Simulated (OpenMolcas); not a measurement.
**Os²⁺ among point charges: CASSCF and CASPT2 levels and susceptibility**

Aim: the splitting of the states of Os²⁺ in the field of 6 point charges, its lowest levels with spin-orbit coupling and its magnetic susceptibility.

Program: OpenMolcas 26.06. Level of theory: state-averaged CASSCF and CASPT2, spin-orbit coupling by RASSI with atomic mean-field integrals. These are calculated values, not measurements, unless marked.

### Step 1. Starting point

| Quantity | Value |
| --- | --- |
| Species | Os²⁺ (osmium, Z = 76, 74 electrons) |
| Basis | ANO-RCC-VDZP [7s6p4d2f1g], 68 functions |
| Scalar Hamiltonian | DKH2, point nucleus |
| Inactive shells | 1s 2s 2p 3s 3p 3d 4s 4p 4d 4f 5s 5p |
| Active space | 6 electrons in 5 orbitals (5d) |
| Some configurations of this space | 5d⁶ |
| Orbitals | optimised for each spin and parity, averaged over all roots |

Outer shells as boxes (Hund's rule):

5d6
```
5d [↑↓][↑ ][↑ ][↑ ][↑ ]
```

The ion sits among 6 point charges of -1.7 e arranged as an octahedron (Oh), 1.94 Å from the ion.

The work runs as a chain of OpenMolcas steps in one folder; each step below is one input file. Labels, J, g values, rates, χT and fits are worked out afterwards by a script from the matrices that RASSI stores. The input lists half of the charges; inversion (Group=XYZ) makes the rest.

### Step 2. Basis and integrals

The input, a.inp:

```
&GATEWAY
Coord
1

Os 0.0 0.0 0.0
Basis=ANO-RCC-VDZP
Group=XYZ
NoMove
AngMom=0.0 0.0 0.0
AMFI
XField
3 Angstrom 0
1.940000 0.000000 0.000000 -1.700000
0.000000 1.940000 0.000000 -1.700000
0.000000 0.000000 1.940000 -1.700000
&SEWARD
```

On the command line:

```
> OMP_NUM_THREADS=1 MOLCAS_MEM=1689 MOLCAS_PROJECT=a pymolcas a.inp > a.log
```

Output:

```text
Basis set label: OS.ANO-RCC...7S6P4D2F1G.

      Electronic valence basis set:
      ------------------
      Associated Effective Charge  76.000000 au
      Associated Actual Charge     76.000000 au
      Nuclear Model: Point charge

      Shell  nPrim  nBasis  Cartesian Spherical Contaminant
         s      24       7        X
         p      21       6        X
         d      15       4                 X
         f      11       2                 X
         g       4       1                 X
                  Relativistic Douglas-Kroll-Hess integrals:
                    - DKH order of Hamiltonian: 2
                    - DKH order of Properties : 0
                  Atomic mean-field integrals
```

### Step 3. CASSCF: quintets of even parity, 5 roots

The input, a.inp:

```
&RASSCF
FileOrb=start.orb
Symmetry=1
Spin=5
nActEl=6 0 0
Inactive=15 19
Ras2=5 0
CIRoot=5 5 1
SDav=5
CIMx=300
Iter=120 100
PrWF=0.3
OrbListing=Nothing
MaxOrb=0
>>> COPY $Project.JobIph JOB001
```

start.orb holds the contracted functions of the basis, ordered by shell, or the orbitals of the step before.

Output (excerpt; [...] marks lines left out):

```text
[...]
      Number of active orbitals                  5
[...]
      Spin quantum number                      2.0
[...]
      Active orbitals                            5   0
[...]
      Number of CSFs                             5
      Number of root(s) required                 5
[...]
      Convergence after 10 iterations
[...]
      Natural orbitals and occupation numbers for root  1
      sym 1:   1.000000   2.000000   1.000000   1.000000   1.000000
      Natural orbitals and occupation numbers for root  2
      sym 1:   1.000000   1.000000   1.000000   2.000000   1.000000
      Natural orbitals and occupation numbers for root  3
      sym 1:   2.000000   1.000000   1.000000   1.000000   1.000000
::    RASSCF root number  1 Total energy: -17242.41323772
::    RASSCF root number  2 Total energy: -17242.41323772
::    RASSCF root number  3 Total energy: -17242.41323772
::    RASSCF root number  4 Total energy: -17242.32557157
::    RASSCF root number  5 Total energy: -17242.32557157
```

### Step 4. CASSCF: triplets of even parity, 45 roots

The input, a.inp:

```
&RASSCF
FileOrb=start.orb
Symmetry=1
Spin=3
nActEl=6 0 0
Inactive=15 19
Ras2=5 0
CIRoot=45 45 1
SDav=45
CIMx=300
Iter=120 100
PrWF=0.3
OrbListing=Nothing
MaxOrb=0
>>> COPY $Project.JobIph JOB002
```

Output (excerpt; [...] marks lines left out):

```text
[...]
      Number of active orbitals                  5
[...]
      Spin quantum number                      1.0
[...]
      Active orbitals                            5   0
[...]
      Number of CSFs                            45
      Number of root(s) required                45
[...]
      Convergence after  7 iterations
[...]
      Natural orbitals and occupation numbers for root  1
      sym 1:   1.971664   1.018156   1.971706   1.015719   0.022755
      Natural orbitals and occupation numbers for root  2
      sym 1:   1.965640   1.971742   1.024180   0.029052   1.009386
      Natural orbitals and occupation numbers for root  3
      sym 1:   1.965649   1.971742   1.024171   0.029042   1.009395
::    RASSCF root number  1 Total energy: -17242.40772349
::    RASSCF root number  2 Total energy: -17242.40772348
::    RASSCF root number  3 Total energy: -17242.40772348
[...]
::    RASSCF root number 27 Total energy: -17242.24773658
::    RASSCF root number 28 Total energy: -17242.24773658
::    RASSCF root number 29 Total energy: -17242.24773658
::    RASSCF root number 30 Total energy: -17242.24410910
```

### Step 5. Reference wave functions, singlets of even parity, 50 roots

The input, a.inp:

```
&RASSCF
FileOrb=start.orb
Symmetry=1
Spin=1
nActEl=6 0 0
Inactive=15 19
Ras2=5 0
CIRoot=50 50 1
SDav=50
CIMx=300
Iter=120 100
PrWF=0.3
OrbListing=Nothing
MaxOrb=0
>>> COPY $Project.JobIph JOB003
```

On the command line:

```
> OMP_NUM_THREADS=1 MOLCAS_MEM=1689 MOLCAS_PROJECT=a pymolcas a.inp > a.log
```

Output (excerpt; [...] marks lines left out):

```text
[...]
      Number of active orbitals                  5
[...]
      Spin quantum number                      0.0
[...]
      Active orbitals                            5   0
[...]
      Number of CSFs                            50
      Number of root(s) required                50
[...]
      Convergence after  7 iterations
[...]
      Natural orbitals and occupation numbers for root  1
      sym 1:   1.980366   1.980366   0.029450   1.980366   0.029450
      Natural orbitals and occupation numbers for root  2
      sym 1:   1.986558   1.002693   1.000728   1.986352   0.023669
      Natural orbitals and occupation numbers for root  3
      sym 1:   1.985569   1.986560   0.024445   1.003478   0.999948
::    RASSCF root number  1 Total energy: -17242.44154645
::    RASSCF root number  2 Total energy: -17242.37731136
::    RASSCF root number  3 Total energy: -17242.37731135
[...]
::    RASSCF root number 27 Total energy: -17242.21365739
::    RASSCF root number 28 Total energy: -17242.20999260
::    RASSCF root number 29 Total energy: -17242.20251396
::    RASSCF root number 30 Total energy: -17242.19796072
```

### Step 6. RASSI: spin-orbit coupling between the states

The input, a.inp:

```
&RASSI
NrOfJobIphs=3 5 45 50
1 2 3 4 5
1 2 3 4 5 6 7 8 9 10 11 12 13 14 15 16 17 18 19 20 21 22 23 24 25 26 27
28 29 30 31 32 33 34 35 36 37 38 39 40 41 42 43 44 45
1 2 3 4 5 6 7 8 9 10 11 12 13 14 15 16 17 18 19 20 21 22 23 24 25 26 27
28 29 30 31 32 33 34 35 36 37 38 39 40 41 42 43 44 45 46 47 48 49 50
IphNames
JOB001
JOB002
JOB003
EJob
SpinOrbit
DIPRint=1.0
SOCoupling=1000.0
Subsets=2
Property=9
'ANGMOM' 1 'ANGMOM' 2 'ANGMOM' 3 'MLTPL  1' 1 'MLTPL  1' 2 'MLTPL  1' 3
'AMFI' 1 'AMFI' 2 'AMFI' 3
SOProperty=3
'ANGMOM' 1 'ANGMOM' 2 'ANGMOM' 3
```

Output (excerpt; [...] marks lines left out):

```text
SPIN-FREE ENERGIES:
  (Shifted by EMIN (a.u.) =     -17242.4415464484)
 SF State       Relative EMIN(au)   Rel lowest level(eV)    D:o, cm**(-1)      L_eff
    51             0.0000000000        0.0000000000              0.0000         4.6
     2             0.0283087273        0.7703197139           6213.0475         2.0
     3             0.0283087273        0.7703197139           6213.0475         2.0
     1             0.0283087273        0.7703197139           6213.0475         2.0
     6             0.0338229632        0.9203697161           7423.2824         3.7
     7             0.0338229632        0.9203697161           7423.2824         3.7
     8             0.0338229632        0.9203697161           7423.2824         3.7
     9             0.0540525245        1.4708441229          11863.1579         3.9
    10             0.0540525245        1.4708441229          11863.1579         3.9
    11             0.0540525254        1.4708441459          11863.1581         3.9
[...]
Eigenvalues of complex Hamiltonian:
   -----------------------------------
  (Shifted by EMIN (a.u.) =     -17242.4415464484)
 SO State       Relative EMIN(au)   Rel lowest level(eV)    D:o, cm**(-1)     J-value
     1            -0.0266841014        0.0000000000              0.0000         3.3
     2             0.0001207859        0.7293981415           5882.9928         3.0
     3             0.0001207863        0.7293981524           5882.9928         3.0
     4             0.0036287602        0.8248549870           6652.9041         3.3
     5             0.0036287610        0.8248550076           6652.9043         2.0
     6             0.0036287611        0.8248550112           6652.9043         3.3
     7             0.0052245272        0.8682780194           7003.1345         2.9
     8             0.0052245273        0.8682780219           7003.1345         2.6
     9             0.0052245274        0.8682780223           7003.1345         2.9
    10             0.0135695163        1.0953567397           8834.6479         2.9
    11             0.0135695163        1.0953567388           8834.6479         2.8
[...]
```

These steps took 38 s in all on 1 thread of Intel Xeon Platinum 8375C at 2.90GHz (Ice Lake), shared host.

Spin-free states, with their symmetry labels:

| state | degeneracy | E (cm-1) | free-ion L (%) |
| --- | --- | --- | --- |
| 1A1 | 1 | 0 | G (54) |
| 5T2 | 3 | 6213 | D (100) |
| 3T1 | 3 | 7423 | H (44) |
| 3T2 | 3 | 11863 | G (37) |
| 1T1 | 3 | 14098 | I (58) |
| 3T1 | 3 | 22506 | H (69) |
| 1T2 | 3 | 23023 | I (42) |
| 3T2 | 3 | 23612 | H (50) |
| 3E | 2 | 24836 | G (51) |
| 5E | 2 | 25454 | D (100) |
| 3T1 | 3 | 26070 | G (46) |
| 3T2 | 3 | 29513 | D (54) |
| 1T2 | 3 | 30729 | I (56) |
| 1E | 2 | 30884 | G (73) |
| 1A1 | 1 | 31583 | I (51) |
| 3A2 | 1 | 34016 | F (100) |
| 1T1 | 3 | 36010 | G (46) |
| 1A2 | 1 | 36801 | I (52) |
| 1T2 | 3 | 37947 | F (31) |
| 3T1 | 3 | 39991 | H (56) |
| 3E | 2 | 41256 | H (68) |
| 3T2 | 3 | 42536 | F (46) |
| 3A1 | 1 | 43332 | G (100) |
| 1E | 2 | 43468 | D (57) |

With spin-orbit coupling:

| E (cm-1) | Degeneracy | Label | 2S+1 |
| --- | --- | --- | --- |
| 0.0 | 1 | A1 | 1 |
| 5883 | 2 | E | 3 |
| 6653 | 3 | T1 | 5 |
| 7003 | 3 | T2 | 5 |
| 8835 | 3 | T2 | 5 |
| 10088 | 1 | A1 | 5 |
| 10355 | 3 | T1 | 5 |
| 13226 | 2 | E | 3 |
| 14366 | 3 | T1 | 3 |
| 15438 | 3 | T2 | 5 |
| 16745 | 2 | E | 3 |
| 17534 | 3 | T1 | 3 |
| 17974 | 3 | T2 | 3 |
| 18369 | 1 | A2 | 3 |
| 19437 | 3 | T1 | 3 |
| 19630 | 1 | A1 | 3 |
| 24420 | 3 | T2 | 3 |
| 24771 | 2 | E | 3 |
| 26069 | 1 | A1 | 3 |
| 26364 | 3 | T2 | 3 |
| 26514 | 3 | T1 | 3 |
| 26954 | 2 | E | 3 |
| 27373 | 1 | A2 | 3 |
| 27802 | 3 | T2 | 3 |

The table of states holds 24 of 43 computed; the rest, higher up, is left out.

Powder χT (cm³ K/mol): 0.00 at 2 K, 0.00 at 5 K, 0.00 at 10 K, 0.01 at 20 K, 0.02 at 50 K, 0.04 at 100 K, 0.06 at 150 K, 0.08 at 200 K, 0.10 at 250 K, 0.12 at 300 K.

(Continued in part 2 of 2.)
